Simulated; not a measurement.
CdPbS2: equation of state with PBEsol

Crystal: CdPbS2.

```
CELL_PARAMETERS angstrom
2.03929 1.17738 6.62259
-2.03929 1.17738 6.62259
0.00000 -2.35477 6.62259
ATOMIC_POSITIONS crystal
Pb 0.50000 0.50000 0.50000
Cd 0.00000 0.00000 0.00000
S 0.25872 0.25872 0.25872
S 0.74128 0.74128 0.74128
```

The cell comes from a database or a generator and needn't be the stable form of this composition.

| Quantity | Value |
| --- | --- |
| Program | unnamed code |
| Task | equation of state |
| Functional | PBEsol |
| Potentials or basis | all-electron LAPW, scalar-relativistic |
| Basis error allowed | 0.001 eV/atom |
| k mesh | 8 × 8 × 8 |
| Occupations | fermi-dirac, width 0.05 eV |
| Spin | no spin polarisation |

```yaml
Equilibrium_volume: 22.53 Å³/atom
Bulk_modulus_at_fixed_shape_and_positions: 71 GPa
Pressure_derivative_of_the_bulk_modulus: 4.6
```

Energy against volume, from the lowest point:
| volume (Å³/atom) | energy (meV/atom) |
| --- | --- |
| 22.420 | 0.00 |
| 22.897 | 1.16 |
| 23.374 | 6.43 |
| 23.851 | 15.36 |
| 24.329 | 27.53 |
| 24.806 | 42.58 |
| 25.283 | 60.18 |

All runs of the series together: 3 min on 2 threads of Arm Neoverse V2, on a shared host.

Caveat: the cell was scaled at fixed shape and fractional positions, which overstates the stiffness of a crystal with free parameters, most of all of layers and chains. The run has no spin-orbit coupling, so splittings on Pb are missing.
